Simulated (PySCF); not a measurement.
# C7H4FN: NMR shifts and electronic excitations in gas and solvents, part 2 of 2

PySCF 2.14.0. Atoms count from 0. Earlier steps stand in the parts before.

## 8. Excited states and response: PBE0/def2-SVPD

Job settings and geometry (Å):

```
{"job": {"kind": "uv", "xc": "PBE0", "basis": "def2-SVPD", "dynamic": true, "nstates": 6, "ntriplets": 0}, "charge": 0, "multiplicity": 1}
N      3.612805    -0.238202     0.159416
C      2.464423    -0.084303     0.126970
C      1.045631     0.112565     0.087203
C      0.521202     1.412404     0.037355
C     -0.857905     1.592941     0.000186
C     -1.717727     0.496731     0.012430
C     -1.177417    -0.784000     0.061851
F     -1.993280    -1.831984     0.073685
C      0.192467    -0.999518     0.099734
H      1.198074     2.267583     0.028092
H     -1.272073     2.602466    -0.038777
H     -2.802184     0.616139    -0.015798
H      0.584255    -2.016382     0.138501
```

Method: TDDFT PBE0/def2-SVPD, vertical, gas phase, core orbitals frozen in the response.

Standard output:

```text
coarse grid: 12232 points
cycle   1  E = -422.8350613509  dE =  1.519e+00  |g| = 5.390e-01  |ddm| = 1.014e+01
cycle   2  E = -422.6776532491  dE =  1.574e-01  |g| = 1.017e+00  |ddm| = 2.682e+00
cycle   3  E = -422.8921511867  dE = -2.145e-01  |g| = 1.884e-01  |ddm| = 1.568e+00
cycle   4  E = -422.8993191028  dE = -7.168e-03  |g| = 6.071e-02  |ddm| = 3.927e-01
cycle   5  E = -422.9000366063  dE = -7.175e-04  |g| = 2.021e-02  |ddm| = 1.425e-01
cycle   6  E = -422.9001417540  dE = -1.051e-04  |g| = 5.418e-03  |ddm| = 7.568e-02
cycle   7  E = -422.9001492600  dE = -7.506e-06  |g| = 1.409e-03  |ddm| = 1.665e-02
final grid: 122544 points
cycle   8  E = -422.9581023550  dE = -2.823e-05  |g| = 5.620e-03  |ddm| = 2.116e-01
cycle   9  E = -422.9580976714  dE =  4.684e-06  |g| = 7.575e-03  |ddm| = 4.117e-02
cycle  10  E = -422.9581100189  dE = -1.235e-05  |g| = 1.137e-03  |ddm| = 1.959e-02
cycle  11  E = -422.9581102732  dE = -2.543e-07  |g| = 4.362e-04  |ddm| = 3.081e-03
cycle  12  E = -422.9581103139  dE = -4.070e-08  |g| = 1.642e-04  |ddm| = 1.110e-03
cycle  13  E = -422.9581103190  dE = -5.080e-09  |g| = 4.509e-05  |ddm| = 3.813e-04
cycle  14  E = -422.9581103194  dE = -4.263e-10  |g| = 1.811e-05  |ddm| = 1.232e-04
converged SCF energy = -422.9581103194

Static polarisability (au): isotropic 84.934, principal 48.056 86.258 120.488

Singlet excitations
state   eV       nm        f      main configurations
  1   5.0449    245.8   0.03737   H->L 0.56, H-1->L 0.19, H-1->L+1 0.13
  2   5.6456    219.6   0.18565   H-1->L 0.52, H->L 0.29, H->L+1 0.16
  3   6.3402    195.6   0.00001   H-2->L 0.95
  4   6.5737    188.6   0.36235   H->L+1 0.64, H-1->L 0.24
  5   6.7774    182.9   0.47277   H-1->L+1 0.77, H->L 0.10
  6   7.0561    175.7   0.00015   H->L+3 0.56, H-1->L+3 0.24
```

Run time: 97 s. Hardware: 1 thread, shared host.

The orbitals next to the gap, with their largest atomic shares:

| orbital | eV | atoms |
| --- | --- | --- |
| HOMO−3 | -10.25 | N0 28 %, C1 24 %, C5 12 % |
| HOMO−2 | -9.90 | N0 49 %, C1 38 %, C2 6 % |
| HOMO−1 | -8.26 | C8 25 %, C4 20 %, C2 12 % |
| HOMO | -7.94 | C3 21 %, C6 17 %, C5 15 % |
| LUMO | -1.93 | C5 18 %, C2 17 %, C8 13 % |
| LUMO+1 | -1.05 | C3 20 %, C4 20 %, C6 18 % |
| LUMO+2 | 0.49 | C1 15 %, C4 14 %, H10 12 % |

With each of the 6 states as a Gaussian band of 0.4 eV half-width at 1/e, the curve within the window shown has maxima at 220 nm (ε 7,700), 186 nm (ε 32,000) L/(mol cm). Beyond the last state computed it falls off for lack of states. The curve at chosen wavelengths:

(nm, ε (L/mol/cm)): (169, 2684), (173, 8176), (178, 19840), (182, 28580), (187, 31406), (191, 26453), (195, 18570), (200, 10139), (204, 6608), (209, 5794), (213, 6613), (217, 7489), (222, 7671), (226, 6982), (231, 5561), (235, 4404), (239, 3451), (244, 2591), (248, 2096), (253, 1603), (257, 1263), (261, 962), (266, 645), (270, 447), (275, 266), (279, 168)

Ground-state properties from the same run:

| property | computed |
| --- | --- |
| dipole moment (D) | 4.05 |
| polarisability (Å³) | 12.59 |
| HOMO–LUMO gap (eV) | 6.01 |
| −ε(HOMO) (eV) | 7.94 |
| C6 with itself (au) | 2698 |

## 9. Excited states and response: PBE0/def2-SVPD in acetone

Settings changed since step 8:

```diff
@@ -1,2 +1,2 @@
-{"job": {"kind": "uv", "xc": "PBE0", "basis": "def2-SVPD", "dynamic": true, "nstates": 6, "ntriplets": 0}, "charge": 0, "multiplicity": 1}
+{"job": {"kind": "uv", "xc": "PBE0", "basis": "def2-SVPD", "solvent": "acetone", "nstates": 6, "ntriplets": 0}, "charge": 0, "multiplicity": 1}
 N      3.612805    -0.238202     0.159416
```

With the program's defaults for keys left out, this is: TDDFT PBE0/def2-SVPD, vertical, IEF-PCM acetone (non-equilibrium linear response), core orbitals frozen in the response.

Standard output:

```text
coarse grid: 12232 points
cycle   1  E = -422.8530973486  dE =  1.502e+00  |g| = 5.152e-01  |ddm| = 1.019e+01
cycle   2  E = -422.7494356121  dE =  1.037e-01  |g| = 8.755e-01  |ddm| = 2.510e+00
cycle   3  E = -422.9052402080  dE = -1.558e-01  |g| = 1.516e-01  |ddm| = 1.362e+00
cycle   4  E = -422.9098200795  dE = -4.580e-03  |g| = 5.373e-02  |ddm| = 3.169e-01
cycle   5  E = -422.9104032362  dE = -5.832e-04  |g| = 1.381e-02  |ddm| = 1.124e-01
cycle   6  E = -422.9104487326  dE = -4.550e-05  |g| = 3.875e-03  |ddm| = 5.875e-02
cycle   7  E = -422.9104524132  dE = -3.681e-06  |g| = 9.170e-04  |ddm| = 1.048e-02
final grid: 122544 points
cycle   8  E = -422.9683509419  dE = -2.820e-05  |g| = 6.019e-03  |ddm| = 2.159e-01
cycle   9  E = -422.9683470656  dE =  3.876e-06  |g| = 7.835e-03  |ddm| = 4.096e-02
cycle  10  E = -422.9683595366  dE = -1.247e-05  |g| = 1.018e-03  |ddm| = 1.829e-02
cycle  11  E = -422.9683597328  dE = -1.963e-07  |g| = 2.942e-04  |ddm| = 2.893e-03
cycle  12  E = -422.9683597484  dE = -1.556e-08  |g| = 1.480e-04  |ddm| = 8.864e-04
cycle  13  E = -422.9683597529  dE = -4.516e-09  |g| = 2.852e-05  |ddm| = 3.176e-04
cycle  14  E = -422.9683597531  dE = -1.697e-10  |g| = 9.672e-06  |ddm| = 9.256e-05
converged SCF energy = -422.9683597531

Static polarisability (au): isotropic 116.343, principal 64.516 118.615 165.899

Singlet excitations
state   eV       nm        f      main configurations
  1   4.9730    249.3   0.06166   H->L 0.72, H-1->L+1 0.12, H-1->L 0.10
  2   5.5692    222.6   0.27829   H-1->L 0.70, H->L 0.15, H->L+1 0.12
  3   6.5196    190.2   0.48651   H->L+1 0.71, H-1->L 0.16
  4   6.6174    187.4   0.00005   H-2->L 0.84
  5   6.7149    184.6   0.56437   H-1->L+1 0.79, H->L 0.08
  6   6.8315    181.5   0.00009   H->L+2 0.52, H-1->L+2 0.30, H-2->L 0.12
```

It took 82 s on 1 thread, shared host.

This run: HOMO -7.71 eV, LUMO -1.76 eV; lowest singlet 4.97 eV.

## 10. Ultraviolet spectrum: PBE0/def2-SVPD in benzene

Settings changed since step 9:

```diff
@@ -1,2 +1,2 @@
-{"job": {"kind": "uv", "xc": "PBE0", "basis": "def2-SVPD", "solvent": "acetone", "nstates": 6, "ntriplets": 0}, "charge": 0, "multiplicity": 1}
+{"job": {"kind": "uv", "xc": "PBE0", "basis": "def2-SVPD", "solvent": "benzene", "nstates": 6, "ntriplets": 0}, "charge": 0, "multiplicity": 1}
 N      3.612805    -0.238202     0.159416
```

Level: TDDFT PBE0/def2-SVPD, vertical, IEF-PCM benzene (non-equilibrium linear response), core orbitals frozen in the response.

Standard output:

```text
coarse grid: 12232 points
cycle   1  E = -422.8443927197  dE =  1.510e+00  |g| = 5.261e-01  |ddm| = 1.017e+01
cycle   2  E = -422.7169639198  dE =  1.274e-01  |g| = 9.413e-01  |ddm| = 2.558e+00
cycle   3  E = -422.8986435536  dE = -1.817e-01  |g| = 1.688e-01  |ddm| = 1.454e+00
cycle   4  E = -422.9043788388  dE = -5.735e-03  |g| = 5.721e-02  |ddm| = 3.509e-01
cycle   5  E = -422.9050316398  dE = -6.528e-04  |g| = 1.652e-02  |ddm| = 1.244e-01
cycle   6  E = -422.9050993440  dE = -6.770e-05  |g| = 4.558e-03  |ddm| = 6.560e-02
cycle   7  E = -422.9051045819  dE = -5.238e-06  |g| = 1.112e-03  |ddm| = 1.309e-02
final grid: 122544 points
cycle   8  E = -422.9630312417  dE = -2.818e-05  |g| = 5.854e-03  |ddm| = 2.133e-01
cycle   9  E = -422.9630270640  dE =  4.178e-06  |g| = 7.723e-03  |ddm| = 4.111e-02
cycle  10  E = -422.9630394818  dE = -1.242e-05  |g| = 1.018e-03  |ddm| = 1.894e-02
cycle  11  E = -422.9630396805  dE = -1.987e-07  |g| = 2.908e-04  |ddm| = 2.752e-03
cycle  12  E = -422.9630396954  dE = -1.493e-08  |g| = 1.585e-04  |ddm| = 9.657e-04
cycle  13  E = -422.9630397006  dE = -5.184e-09  |g| = 3.528e-05  |ddm| = 3.124e-04
cycle  14  E = -422.9630397009  dE = -2.452e-10  |g| = 1.333e-05  |ddm| = 9.601e-05
converged SCF energy = -422.9630397009

Static polarisability (au): isotropic 98.338, principal 54.007 100.053 140.953

Singlet excitations
state   eV       nm        f      main configurations
  1   4.9956    248.2   0.06688   H->L 0.67, H-1->L 0.14, H-1->L+1 0.12
  2   5.5590    223.0   0.29199   H-1->L 0.65, H->L 0.20, H->L+1 0.13
  3   6.4623    191.9   0.49948   H->L+1 0.71, H-1->L 0.18
  4   6.4895    191.1   0.00006   H-2->L 0.93
  5   6.6506    186.4   0.59195   H-1->L+1 0.82
  6   6.9468    178.5   0.00014   H->L+2 0.49, H-1->L+2 0.27, H->L+3 0.09
```

Run time: 80 s. Hardware: 1 thread, shared host.

In short: HOMO -7.82 eV, LUMO -1.83 eV; lowest singlet 5.00 eV.

## 11. Comparing the runs: NMR shifts

Shifts (ppm) of some atoms, chosen among heavy atoms and hydrogens apart, with basis size and wall time (the measured row can stand on another reference than the computed rows):

| run | C3 | C5 | C1 | H10 | H11 | N0 | F7 | functions | time |
| --- | --- | --- | --- | --- | --- | --- | --- | --- | --- |
| PBE0/pcSseg-1 in acetone | 137.4 | 129.1 | 128.3 | 7.92 | 7.76 | 302.4 | -110.3 | 173 | 66 s |
| PBE0/pcSseg-1 in benzene | 135.7 | 127.0 | 125.7 | 7.73 | 7.55 | 312.4 | -109.1 | 173 | 56 s |
| PBE0/pcSseg-1 in chloroform | 136.6 | 128.1 | 127.1 | 7.83 | 7.66 | 307.0 | -109.8 | 173 | 59 s |
| WP04/pcSseg-1 in chloroform | 137.7 | 128.6 | 123.1 | 7.52 | 7.40 | 292.9 | -113.1 | 173 | 60 s |
| wB97X-D/pcSseg-1 in chloroform | 138.0 | 129.4 | 127.4 | 7.84 | 7.69 | 303.5 | -108.8 | 173 | 71 s |
| measured | – | – | – | – | – | – | -110.2 | – | – |

Measured: G. Saielli, R. Bini, A. Bagno, Computational 19F NMR. 2. Organic compounds, RSC Adv. 2014, ESI (exp. from Berger-Braun-Kalinowski 1994 and Everett 1995).

## 12. Comparing the runs: electronic excitations

Excitations and ground-state properties, with basis size and wall time:

| run | lowest singlet (eV) | brightest (eV) | f | gap (eV) | α (Å³) | μ (D) | functions | time |
| --- | --- | --- | --- | --- | --- | --- | --- | --- |
| PBE0/def2-SVPD | 5.04 | 6.78 | 0.473 | 6.01 | 12.59 | 4.05 | 215 | 97 s |
| PBE0/def2-SVPD in acetone | 4.97 | 6.71 | 0.564 | 5.95 | 17.24 | 5.35 | 215 | 82 s |
| PBE0/def2-SVPD in benzene | 5.00 | 6.65 | 0.592 | 5.98 | 14.57 | 4.68 | 215 | 80 s |

The continuum's effect on the ground state:

| solvent | ε | polarisation energy (Eh) | μ (D) |
| --- | --- | --- | --- |
| benzene | 2.27 | -0.0054 | 4.68 |
| acetone | 20.49 | -0.0124 | 5.35 |

## 13. Results

What follows sums up all 2 parts.

| quantity | value |
| --- | --- |
| point group | Cs |
| rotational constants (main isotopes) | 3.39, 1.19, 0.88 GHz |
| 13C shifts against TMS (PBE0/pcSseg-1, acetone) | 170.6, 138.8, 137.4, 129.1, 128.3, 127.9, 117.6 ppm |
| 1H shifts against TMS (PBE0/pcSseg-1, acetone) | 7.92, 7.86, 7.76, 7.72 ppm |
| 15N shifts against NH3 (PBE0/pcSseg-1, acetone) | 302.4 ppm |
| 19F shifts against CFCl3 (PBE0/pcSseg-1, acetone) | -110.3 ppm |
| measured, and computed on the same scale | F7 δ -110.2, -110.3 ppm |
| lowest singlet (PBE0/def2-SVPD) | 5.04 eV (246 nm), f = 0.037 |
| brightest single state of those computed | state 5, 6.78 eV, f = 0.473 |
| range of the shift of N0 (PBE0/pcSseg-1 runs) | 302.4 to 312.4 ppm |
| range of the lowest singlet | 4.97 to 5.04 eV |

**Reading.** Relaxing lowered the energy by 0.044 eV in 4 steps; the close pair that moved most is C6–F7, from 1.345 to 1.328 Å. At PBE0/pcSseg-1: Shielding is most anisotropic at N0 (span 427 ppm, paramagnetic term -376 ppm). The one measured 19F shift is missed by -0.1 ppm (computed less measured, unscaled). Vibration and temperature are missing from the calculation, and it holds one conformer, so part of the miss against the measured shifts is not the functional's. NICS(1)zz of -27 ppm above the planar ring from C2 marks a diatropic (aromatic) ring current. The lowest singlet, at 5.04 eV, is HOMO→LUMO 0.56, HOMO−1→LUMO 0.19 and is weak; of the 6 states computed, the strongest absorption comes from state 5 at 6.78 eV. At one level, PBE0/pcSseg-1: Across the 3 runs the shift of N0 moves most, between 302.4 (PBE0/pcSseg-1 in acetone) and 312.4 ppm (PBE0/pcSseg-1 in benzene). The lowest singlet runs from 4.97 eV (PBE0/def2-SVPD in acetone) to 5.04 eV (PBE0/def2-SVPD), while the orbital gap spans 5.95 to 6.01 eV. The lowest state need not be the same one in every run. The continuum holds electrostatics alone: no hydrogen bonds to the solvent, and the gas-phase geometry is kept.
